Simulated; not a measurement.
# Hf3NbO: one candidate of a structure search

Aim: relax a trial structure of Hf3NbO and see where it ends.

Method: DFT PBE, scalar-relativistic, plane waves, PAW.

1 further run of the same task is left out (set aside as unsound or not needed).

### Step 1. The structure to begin with

Symmetry: Pm-3m, No. 221, cubic system. Conventional cell: a = 4.420 Å, b = 4.420 Å, c = 4.420 Å, α = 90.00°, β = 90.00°, γ = 90.00°. Around Hf (site symmetry 4/mmm) lie 2 O at 2.21 Å. Nb (site symmetry m-3m) is surrounded by 12 Hf at 3.13 Å. O (site symmetry m-3m) has 6 Hf at 2.21 Å as nearest neighbours.

As a file:

```
Hf Nb O
1.0
     4.41980    0.00000    0.00000
     0.00000    4.41980    0.00000
     0.00000    0.00000    4.41980
Hf Nb O
3 1 1
Cartesian
  2.2099 0.0000 0.0000
  0.0000 2.2099 0.0000
  0.0000 0.0000 2.2099
  2.2099 2.2099 2.2099
  0.0000 0.0000 0.0000
```

A structure generator made this guess: species swapped into a database cell of CaBPd3 (Pm-3m, No. 221), with Nb on the Ca sites, O on the B sites and Hf on the Pd sites. Its size is a rough estimate.

### Step 2. Probe: one point on a coarse mesh

File input.yaml:

```yaml
crystal:
  lattice:
    - [4.41979859, 0.0, 0.0]
    - [0.0, 4.41979859, 0.0]
    - [0.0, 0.0, 4.41979859]
  atoms:
    - { symbol: Hf, position: [0.5, 0.0, 0.0] }
    - { symbol: Hf, position: [0.0, 0.5, 0.0] }
    - { symbol: Hf, position: [0.0, 0.0, 0.5] }
    - { symbol: Nb, position: [0.5, 0.5, 0.5] }
    - { symbol: O, position: [0.0, 0.0, 0.0] }
basis:
  ecutwfc: 420
kpoints:
  mp_grid: { grid: [4, 4, 4] }
hamiltonian:
  xc: pbe
scf:
  occupations: { method: gaussian, width: 0.1 }
  lower_state_search: "off"
output:
  forces: true
  stress: true
  eigenvalues: true
```

On the command line:

```sh
$ dft run input.yaml --threads 1 --pin off --max-ram 2560MiB --backend cpu --events-out ev --progress --plain --runs-dir out
```

The program printed, cut to the lines that bear on the results:

```text
Warning: RAYON_NUM_THREADS=1 ignored (pool sized by the plan → 1); use --threads N
[...]
Pseudopotentials: kind: paw
Pseudopotential: Hf, paw, valence charge 26, recommended cutoff 420 eV (normal), Hf.paw
Pseudopotential: Nb, paw, valence charge 13, recommended cutoff 420 eV (normal), Nb.paw
Pseudopotential: O, paw, valence charge 6, recommended cutoff 420 eV (normal), O.paw
Functional definition: PBE
[...]
Crystal: 5 atoms, lattice volume = 86.339 Å³
Basis set: ecut = 420 eV, 1743 PW (Γ), exchange–correlation on 60×60×60 points (8 copies of the dense FFT grid, shifted against one another)
Bands: 59, of which v1, the nominal top of the filled ones, is band 49 counted from 1 (48 counted from 0)
Symmetry: 48 space group operations
Space group: Pm-3m (ITA 221), of the structure as read, at distance tolerance 4.4e-5 Å
k-points: 10 of 64
[...]
SCF iter   1: F=—  HF=-52286.127106 eV  |F-HF|=—  |Δ(HF+E_count)|=         —  Δρ=5.02e-3  dr2=1.34e-2  ethr=1.77e-3  ⟨swp⟩=4.9  Hψ=1787  notcnv=0
[...]
SCF iter   6: F=-52286.128218 eV  HF=-52286.128218 eV  |F-HF|=1.77e-8  |Δ(HF+E_count)|=   1.92e-6  Δρ=1.24e-5  dr2=5.58e-8  ethr=1.03e-10  ⟨swp⟩=6.5  Hψ=2848  notcnv=0
[...]
SCF converged after 6 iterations
Free energy (F): -52286.128218 eV
[...]
E sigma→0 (E₀):  -52286.117711 eV
Entropy (-TS):   -0.021013 eV (-4.203 meV/atom)
Fermi energy:    20.318630 eV
[...]
--- Forces (eV/Å), atoms counted from 1 ---
  atom   1  Hf    -0.00000000    -0.00000000    -0.00000000
  atom   2  Hf     0.00000000    -0.00000000     0.00000000
  atom   3  Hf     0.00000000     0.00000000     0.00000000
  atom   4  Nb     0.00000000    -0.00000000     0.00000000
  atom   5  O     -0.00000000    -0.00000000    -0.00000000
[...]
--- Stress (GPa, compression-positive) ---
        4.880401      -0.000000       0.000000
       -0.000000       4.880401       0.000000
        0.000000       0.000000       4.880401
  P = ⅓ Tr σ = 4.8804 GPa (48.804 kbar)
--- Band table (eV; the first three rows and the last of 10) ---
[...]
```

Run time: 3.6 s. Hardware: 1 thread of Intel Xeon at 2.70GHz, shared host; peak memory 0.41 GiB.

From the probe: pressure 4.9 GPa, largest force 0.00 eV/Å, gap on this mesh none (metal). A guess like this is first relaxed loosely on the coarse mesh.

### Step 3. Coarse relaxation

Edit input.yaml of step 2 so:

```diff
@@ -24 +24,6 @@
   eigenvalues: true
+relax:
+  adjacent_minimum: "off"
+  f_tol: 0.04
+  max_steps: 70
+  cell: { stress_tol: 0.4 }
```

On the command line:

```sh
$ dft run input.yaml --threads 1 --pin off --max-ram 2560MiB --backend cpu --events-out ev --progress --plain --runs-dir out
```

The program printed:

```text
Warning: RAYON_NUM_THREADS=1 ignored (pool sized by the plan → 1); use --threads N
Engine: dft, x86_64-unknown-linux-gnu
[... 5 set-up lines as earlier in the session ...]
  parameter kappa = 0.804
  parameter beta = 0.06672455060314922
  exchange = pbe_x(kappa = kappa, mu = beta*pi^2/3)
  correlation = pbe_c(beta = beta)
Crystal: 5 atoms, lattice volume = 86.339 Å³
Basis set: ecut = 420 eV, 1743 PW (Γ), exchange–correlation on 60×60×60 points (8 copies of the dense FFT grid, shifted against one another)
Bands: 59, of which v1, the nominal top of the filled ones, is band 49 counted from 1 (48 counted from 0)
[... 2 set-up lines as earlier in the session ...]
k-points: 10 of 64
Non-local potential: Hf, projectors of the file, l = 0: 3, l = 1: 2, l = 2: 2, l = 3: 3
Non-local potential: Nb, projectors of the file, l = 0: 3, l = 1: 2, l = 2: 2, l = 3: 1
Non-local potential: O, projectors of the file, l = 0: 2, l = 1: 2, l = 2: 1
PAW form: soft (Blöchl's): semilocal exchange-correlation on the pseudo side does not see the compensation charge
PAW one-centre angular grid: Hf, 590 points (default); XC on 64 Gauss nodes
PAW one-centre angular grid: Nb, 590 points (default); XC on 64 Gauss nodes
PAW one-centre angular grid: O, 110 points (default); XC on 64 Gauss nodes
Initial density: superposition of atomic densities (neutral atoms: chi_scale 0, normalization atom), corrected by the library's trained network
Initial wavefunctions: pseudopotential atomic-orbital guess
Functional: x = pbe(κ = 0.804, μ = 0.2195149727645171), c = pbe(β = 0.06672455060314922)
SCF iter   1: F=—  HF=-52286.127106 eV  |F-HF|=—  |Δ(HF+E_count)|=         —  Δρ=5.02e-3  dr2=1.34e-2  ethr=1.77e-3  ⟨swp⟩=4.9  Hψ=1787  notcnv=0
preconditioner: auto → Resta (q_TF=auto, 2.782 Å⁻¹)  ε∞=5.5  [insulator: Δε(μ)=0.351 eV  Ē_g=17.819 eV  σ=0.100 eV  W_gap=0.57  n_scr=26 (ndim 8)  ℏωp=37.7 eV  f_vac=0.000  D(μ)=4.18/eV (n_scr^D=32)  ε∞_Penn≈5.5]
SCF iter   2: F=—  HF=-52286.127503 eV  |F-HF|=—  |Δ(HF+E_count)|=   3.97e-4  Δρ=2.84e-3  dr2=4.08e-3  ethr=1.38e-5  ⟨swp⟩=1.9  Hψ=837  notcnv=0
SCF iter   3: F=—  HF=-52286.127760 eV  |F-HF|=—  |Δ(HF+E_count)|=   2.57e-4  Δρ=3.95e-4  dr2=1.03e-4  ethr=4.21e-6  ⟨swp⟩=2.1  Hψ=728  notcnv=0
SCF iter   4: F=—  HF=-52286.127764 eV  |F-HF|=—  |Δ(HF+E_count)|=   3.35e-6  Δρ=8.09e-5  dr2=3.56e-6  ethr=1.06e-7  ⟨swp⟩=2.3  Hψ=992  notcnv=0
SCF iter   5: F=—  HF=-52286.128219 eV  |F-HF|=—  |Δ(HF+E_count)|=   4.56e-4  Δρ=4.02e-5  dr2=1.03e-6  ethr=3.67e-9  ⟨swp⟩=2.3  Hψ=1065  notcnv=0
SCF iter   6: F=-52286.128218 eV  HF=-52286.128218 eV  |F-HF|=1.78e-8  |Δ(HF+E_count)|=   1.92e-6  Δρ=1.24e-5  dr2=5.57e-8  ethr=1.03e-10  ⟨swp⟩=7.4  Hψ=2968  notcnv=0
SCF 1 converged in 6 iterations: F = -52286.128218 eV  dr2 = 5.57e-8
relax step   1: F+E_penalty+E_count = -52286.12821755 eV  Δ(F+E_penalty+E_count) = +0.000e0 eV  max|allowed force component| = 3.605e-29 eV/Å  Δτ_max = 0.0000 Å  P = +4.880 GPa  Ω = 86.339 Å³  (6 SCF iters, dr2 threshold 1.00e-7 eV, accepted)
Crystal: 5 atoms, lattice volume = 91.636 Å³
Basis set: ecut = 420 eV, 1791 PW (Γ), exchange–correlation on 60×60×60 points (8 copies of the dense FFT grid, shifted against one another)
Initial density: handed on by an earlier stage of this run
Initial wavefunctions: those handed on with the density
iter 1 solved again at ethr=2.37e-5 eV; its pass at ethr=3.10e-3 eV (dr2=2.30e-2 eV) is discarded
SCF iter   1: F=—  HF=-52286.127072 eV  |F-HF|=—  |Δ(HF+E_count)|=         —  Δρ=3.90e-3  dr2=2.27e-2  ethr=2.37e-5  ⟨swp⟩=1.6  Hψ=2629  notcnv=0
preconditioner: auto → Resta (q_TF=auto, 2.754 Å⁻¹)  ε∞=5.2  [insulator: Δε(μ)=0.356 eV  Ē_g=17.757 eV  σ=0.100 eV  W_gap=0.54  n_scr=26 (ndim 8)  ℏωp=36.6 eV  f_vac=0.000  D(μ)=4.23/eV (n_scr^D=32)  ε∞_Penn≈5.2]
SCF iter   2: F=—  HF=-52286.123707 eV  |F-HF|=—  |Δ(HF+E_count)|=   3.36e-3  Δρ=2.20e-3  dr2=7.30e-3  ethr=2.35e-5  ⟨swp⟩=1.9  Hψ=644  notcnv=0
SCF iter   3: F=—  HF=-52286.122690 eV  |F-HF|=—  |Δ(HF+E_count)|=   1.02e-3  Δρ=6.18e-4  dr2=3.32e-4  ethr=7.52e-6  ⟨swp⟩=2.0  Hψ=902  notcnv=0
SCF iter   4: F=—  HF=-52286.121899 eV  |F-HF|=—  |Δ(HF+E_count)|=   7.91e-4  Δρ=2.72e-4  dr2=6.81e-5  ethr=3.42e-7  ⟨swp⟩=2.0  Hψ=1072  notcnv=0
SCF iter   5: F=—  HF=-52286.122506 eV  |F-HF|=—  |Δ(HF+E_count)|=   6.07e-4  Δρ=6.84e-5  dr2=2.11e-6  ethr=7.02e-8  ⟨swp⟩=2.0  Hψ=1032  notcnv=0
SCF iter   6: F=—  HF=-52286.122506 eV  |F-HF|=—  |Δ(HF+E_count)|=   3.57e-7  Δρ=2.16e-5  dr2=2.28e-7  ethr=5.15e-10  ⟨swp⟩=7.2  Hψ=2786  notcnv=0
SCF iter   7: F=-52286.122506 eV  HF=-52286.122506 eV  |F-HF|=8.09e-8  |Δ(HF+E_count)|=   1.49e-7  Δρ=4.43e-6  dr2=1.80e-8  ethr=2.35e-10  ⟨swp⟩=4.0  Hψ=2009  notcnv=0
SCF 2 converged in 7 iterations: F = -52286.122506 eV  dr2 = 1.80e-8
relax step   2: F+E_penalty+E_count = -52286.12250566 eV  Δ(F+E_penalty+E_count) = +5.712e-3 eV  max|allowed force component| = 1.341e-29 eV/Å  Δτ_max = 0.0000 Å  P = -4.364 GPa  Ω = 91.636 Å³  energy of the carried Pulay correction = -6.536e-3 eV  (7 SCF iters, dr2 threshold 5.00e-7 eV, accepted)
Crystal: 5 atoms, lattice volume = 89.057 Å³
iter 1 solved again at ethr=5.53e-6 eV; its pass at ethr=3.10e-3 eV (dr2=5.37e-3 eV) is discarded
SCF iter   1: F=—  HF=-52286.163875 eV  |F-HF|=—  |Δ(HF+E_count)|=         —  Δρ=1.88e-3  dr2=4.91e-3  ethr=5.53e-6  ⟨swp⟩=1.6  Hψ=2502  notcnv=0
preconditioner: auto → Resta (q_TF=auto, 2.767 Å⁻¹)  ε∞=5.4  [insulator: Δε(μ)=0.381 eV  Ē_g=17.781 eV  σ=0.100 eV  W_gap=0.59  n_scr=26 (ndim 8)  ℏωp=37.1 eV  f_vac=0.000  D(μ)=4.49/eV (n_scr^D=32)  ε∞_Penn≈5.4]
SCF iter   2: F=—  HF=-52286.163107 eV  |F-HF|=—  |Δ(HF+E_count)|=   7.68e-4  Δρ=1.05e-3  dr2=1.56e-3  ethr=5.06e-6  ⟨swp⟩=1.9  Hψ=629  notcnv=0
SCF iter   3: F=—  HF=-52286.162785 eV  |F-HF|=—  |Δ(HF+E_count)|=   3.22e-4  Δρ=2.28e-4  dr2=5.59e-5  ethr=1.61e-6  ⟨swp⟩=2.0  Hψ=898  notcnv=0
SCF iter   4: F=—  HF=-52286.163270 eV  |F-HF|=—  |Δ(HF+E_count)|=   4.85e-4  Δρ=1.20e-4  dr2=1.16e-5  ethr=5.76e-8  ⟨swp⟩=2.0  Hψ=1072  notcnv=0
SCF iter   5: F=—  HF=-52286.163265 eV  |F-HF|=—  |Δ(HF+E_count)|=   5.14e-6  Δρ=3.83e-5  dr2=7.33e-7  ethr=1.20e-8  ⟨swp⟩=2.0  Hψ=1070  notcnv=0
SCF iter   6: F=-52286.163265 eV  HF=-52286.163265 eV  |F-HF|=8.84e-8  |Δ(HF+E_count)|=   4.98e-7  Δρ=8.54e-6  dr2=3.83e-8  ethr=5.15e-10  ⟨swp⟩=5.7  Hψ=2367  notcnv=0
SCF 3 converged in 6 iterations: F = -52286.163265 eV  dr2 = 3.83e-8
relax step   3: F+E_penalty+E_count = -52286.16326492 eV  Δ(F+E_penalty+E_count) = -4.076e-2 eV  max|allowed force component| = 1.152e-29 eV/Å  Δτ_max = 0.0000 Å  P = -0.211 GPa  Ω = 89.057 Å³  energy of the carried Pulay correction = -3.403e-3 eV  (6 SCF iters, dr2 threshold 5.00e-7 eV, accepted)
Initial wavefunctions: pseudopotential atomic-orbital guess (no wavefunctions were taken with the density)
iter 1 solved again at ethr=5.07e-8 eV; its pass at ethr=3.10e-3 eV (dr2=4.92e-5 eV) is discarded
SCF iter   1: F=—  HF=-52286.166632 eV  |F-HF|=—  |Δ(HF+E_count)|=         —  Δρ=1.64e-4  dr2=3.20e-6  ethr=5.07e-8  ⟨swp⟩=3.3  Hψ=3417  notcnv=0
preconditioner: auto → Resta (q_TF=auto, 2.767 Å⁻¹)  ε∞=5.4  [insulator: Δε(μ)=0.376 eV  Ē_g=17.787 eV  σ=0.100 eV  W_gap=0.57  n_scr=26 (ndim 8)  ℏωp=37.1 eV  f_vac=0.000  D(μ)=4.42/eV (n_scr^D=32)  ε∞_Penn≈5.4]
SCF iter   2: F=—  HF=-52286.167205 eV  |F-HF|=—  |Δ(HF+E_count)|=   5.73e-4  Δρ=8.53e-5  dr2=8.42e-7  ethr=3.30e-9  ⟨swp⟩=2.4  Hψ=1077  notcnv=0
SCF iter   3: F=—  HF=-52286.167208 eV  |F-HF|=—  |Δ(HF+E_count)|=   3.06e-6  Δρ=4.08e-5  dr2=1.96e-7  ethr=8.68e-10  ⟨swp⟩=2.0  Hψ=901  notcnv=0
SCF iter   4: F=—  HF=-52286.167209 eV  |F-HF|=—  |Δ(HF+E_count)|=   8.95e-7  Δρ=5.76e-6  dr2=8.59e-9  ethr=2.02e-10  ⟨swp⟩=2.0  Hψ=916  notcnv=0
iter 5 did not close the SCF: its close was put off for the readings that it lacked (scf_convergence_deferred on its scf_iter line)
SCF iter   5: F=-52286.167209 eV  HF=-52286.167209 eV  |F-HF|=2.18e-11  |Δ(HF+E_count)|=   1.07e-8  Δρ=7.78e-7  dr2=4.15e-10  ethr=8.86e-12  ⟨swp⟩=2.1  Hψ=1054  notcnv=0
SCF iter   6: F=-52286.167209 eV  HF=-52286.167209 eV  |F-HF|=2.18e-11  |Δ(HF+E_count)|=  1.67e-10  Δρ=2.09e-7  dr2=3.12e-11  ethr=1.00e-12  ⟨swp⟩=2.9  Hψ=2286  notcnv=0
SCF 4 converged in 6 iterations: F = -52286.167209 eV  dr2 = 3.12e-11
relax step   4: F+E_penalty+E_count = -52286.16720940 eV  Δ(F+E_penalty+E_count) = -3.944e-3 eV  max|allowed force component| = 6.600e-30 eV/Å  Δτ_max = 0.0000 Å  P = -0.157 GPa  Ω = 89.057 Å³  stress off target by 1.57e-1 GPa  SCF on the basis re-selected at this cell (its energy is not comparable with the rows above)  (6 SCF iters)
basis re-selected at this cell: Δ(F+E_penalty+E_count) = -3.944e-3 eV, ΔP = +0.054 GPa vs the last step (what re-selecting the basis moved, of the pressure what is left beyond the Pulay correction that the steps carried, after the strain that the cell walked since its last selection, with what the two solves' SCF thresholds leave and, on support functions, any second-order correction that the steps lacked; it is no measure of the basis error at this ecutwfc). This SCF's stress stands 1.57e-1 GPa from its target on what of the cell is left free (relax.cell.stress_tol is 4.00e-1 GPa) and its largest allowed force component is 6.60e-30 eV/Å (relax.f_tol is 4.00e-2 eV/Å): within both
SCF converged after 6 iterations
Free energy (F): -52286.167209 eV
Harris-Foulkes:  -52286.167209 eV  (|F-HF|=2.18e-11)
Internal energy: -52286.145130 eV  (E = F + TS)
E sigma→0 (E₀):  -52286.156170 eV
Entropy (-TS):   -0.022080 eV (-4.416 meV/atom)
Fermi energy:    19.619480 eV
--- Per-component energies (eV) ---
  E_band       = 60.972920
  E_kinetic    = 1839.929977
  E_local      = -17011.079602  (includes V_loc(G=0)·N_el)
  E_nonlocal   = -3565.413769
  E_hartree    = 7888.378444
  E_xc         = -1149.043498
  E_vxc        = -1105.254817  (∫ρ·V_xc dr)
  E_paw        = -24013.824087  (= ΣΔE_a)
  E_vpaw       = 4126.031304  (= ΣTr[D̂ρ^β])
  E_aug_tail   = 0.002473  (compensation charges beyond the density's cutoff)
  E_ewald      = -16275.095068
  E_smearing   = -0.022080  (= −TS)
  E_closure    = -0.000000  (closes the sum)
  Σ components = -52286.167209   (vs F -52286.167209, Δ=0.00e0)
--- Forces (eV/Å), atoms counted from 1 ---
  atom   1  Hf     0.00000000     0.00000000     0.00000000
  atom   2  Hf     0.00000000     0.00000000     0.00000000
  atom   3  Hf     0.00000000     0.00000000     0.00000000
  atom   4  Nb    -0.00000000     0.00000000     0.00000000
  atom   5  O     -0.00000000     0.00000000     0.00000000
  max |Σ_I F_I| component: 1.96e-29 eV/Å
--- Stress (GPa, compression-positive) ---
       -0.157448       0.000000       0.000000
        0.000000      -0.157448      -0.000000
        0.000000      -0.000000      -0.157448
  P = ⅓ Tr σ = -0.1574 GPa (-1.574 kbar)
--- Band table (eV; the first three rows and the last of 10) ---
  k-point 0: bands = ["-42.5278", "-42.4600", "-42.4600", "-34.9726", "-11.6494", "-11.6494", "-11.6494", "-11.1475", "-11.1475", "-11.1475", "-11.0366", "-11.0366", "-11.0366", "-10.7789", "-10.7789", "-10.7789", "-2.2032", "7.4782", "7.4782", "7.4782", "7.5432", "7.5439", "7.5439", "7.5439", "7.5542", "7.5542", "7.5542", "7.5791", "7.5791", "7.5791", "7.5847", "7.5847", "7.5847", "7.6046", "7.6046", "7.6132", "7.6132", "7.6132", "13.3934", "13.4091", "13.4091", "13.4091", "16.1975", "16.1975", "16.9173", "16.9173", "16.9173", "20.2294", "20.2294", "20.2294", "22.6886", "22.6886", "22.7796", "23.0162", "23.0162", "23.0162", "24.3327", "24.3327", "25.1262"]
  k-point 1: bands = ["-42.5191", "-42.4686", "-42.4600", "-34.9726", "-11.5962", "-11.5958", "-11.5958", "-11.1729", "-11.1729", "-11.1636", "-11.0419", "-11.0317", "-11.0317", "-10.8874", "-10.8177", "-10.8177", "-1.9566", "7.4854", "7.4854", "7.4907", "7.5456", "7.5456", "7.5493", "7.5501", "7.5541", "7.5541", "7.5570", "7.5747", "7.5747", "7.5751", "7.5823", "7.5877", "7.5877", "7.5960", "7.6046", "7.6082", "7.6083", "7.6083", "12.3076", "13.2402", "13.2402", "14.1833", "16.4267", "16.7624", "17.2705", "17.5584", "17.5584", "19.5464", "20.4991", "20.4991", "21.1117", "21.7013", "21.7013", "22.0798", "22.8924", "23.1513", "23.5435", "24.3526", "24.3526"]
  k-point 2: bands = ["-42.5051", "-42.4825", "-42.4599", "-34.9727", "-11.5309", "-11.5226", "-11.5226", "-11.2373", "-11.2373", "-11.1502", "-11.0472", "-11.0357", "-10.9865", "-10.9865", "-10.8773", "-10.8773", "-1.6998", "7.4933", "7.4933", "7.5046", "7.5482", "7.5482", "7.5538", "7.5538", "7.5609", "7.5615", "7.5649", "7.5656", "7.5689", "7.5689", "7.5799", "7.5827", "7.5945", "7.5945", "7.5997", "7.5997", "7.6033", "7.6046", "11.4600", "13.0963", "13.0963", "15.6388", "15.8493", "17.5716", "18.1344", "18.3914", "18.7963", "18.7963", "19.4425", "19.4425", "20.4971", "20.6937", "21.9381", "22.3158", "22.3158", "22.6015", "22.6015", "23.1974", "23.4961"]
  k-point 9: bands = ["-42.4822", "-42.4822", "-42.4822", "-34.9723", "-12.2336", "-11.5207", "-11.5207", "-11.5207", "-11.1196", "-11.1196", "-10.8494", "-10.8494", "-10.8494", "-10.8391", "-10.8391", "-10.8391", "-0.8053", "7.5170", "7.5170", "7.5170", "7.5332", "7.5332", "7.5711", "7.5711", "7.5711", "7.5722", "7.5722", "7.5867", "7.5867", "7.5867", "7.5911", "7.5996", "7.5996", "7.5996", "7.6066", "7.6066", "7.6066", "7.6121", "10.8934", "10.8934", "10.8934", "16.3691", "17.0926", "17.0926", "17.0926", "19.9924", "19.9924", "20.1175", "20.1175", "20.1175", "20.4421", "20.4421", "20.4421", "22.9583", "22.9583", "22.9583", "24.9282", "24.9282", "24.9522"]
--- Relaxed structure (3 steps of the walk, 3 accepted, 1 SCFs on fresh bases) ---
  F+E_penalty+E_count = -52286.16720940 eV   max|allowed force component| = 6.600e-30 eV/Å   (the final SCF, on the basis selected at the relaxed cell)
  cell:  # Å, volume = 89.0569 Å³
    - [4.465695894639714, 8.9876730738071e-34, -1.9259299443872356e-34]
    - [1.6049416203226963e-33, 4.465695894639714, 1.2839532962581572e-34]
    - [-1.9259299443872356e-34, 1.2839532962581572e-34, 4.465695894639714]
  atoms:
    - { symbol: Hf, position: [0.5, 1.198314185412333e-35, -2.541878575124862e-36] }
    - { symbol: Hf, position: [-5.083757150255668e-36, 0.5, -2.5418785751166057e-36] }
    - { symbol: Hf, position: [-8.71501225757076e-36, -4.35750612877312e-36, 0.5] }
    - { symbol: Nb, position: [0.5, 0.5, 0.5] }
    - { symbol: O, position: [2.2150656154450684e-35, -7.26251021444607e-37, 2.905004085864297e-36] }
```

Wall time 16 s (1 thread of Intel Xeon at 2.70GHz, shared host); peak memory 0.42 GiB.

Relaxation path:

| step | E - E(step 1) (eV/cell) | largest force component (eV/Å) | pressure (GPa) | volume (Å³) |
| --- | --- | --- | --- | --- |
| 1 | 0.0000 | 0.0000 | 4.88 | 86.34 |
| 2 | 0.0057 | 0.0000 | -4.36 | 91.64 |
| 3 | -0.0350 | 0.0000 | -0.21 | 89.06 |
| 4 | -0.0390 | 0.0000 | -0.16 | 89.06 |

Step 1 is the start. Step 4 repeats the geometry before it on a plane-wave basis chosen anew for that cell, so its energy need not be comparable with the rows above. The walk judges its steps with a correction for the finite basis (Pulay term) that this column leaves out, so accepted steps can climb here and lower ones be refused.

|  | before | after | change |
| --- | --- | --- | --- |
| a (Å) | 4.420 | 4.466 | +1.0 % |
| b (Å) | 4.420 | 4.466 | +1.0 % |
| c (Å) | 4.420 | 4.466 | +1.0 % |
| volume (Å³/atom) | 17.27 | 17.81 | +3.1 % |
| shortest distance (Å) | 2.210 | 2.233 | +1.0 % |
| space group (0.01 Å) | Pm-3m | Pm-3m | same |

Forces and stress were held to the start's 48 operations: a distortion of lower symmetry was not tested.

(Continued in part 2 of 2.)
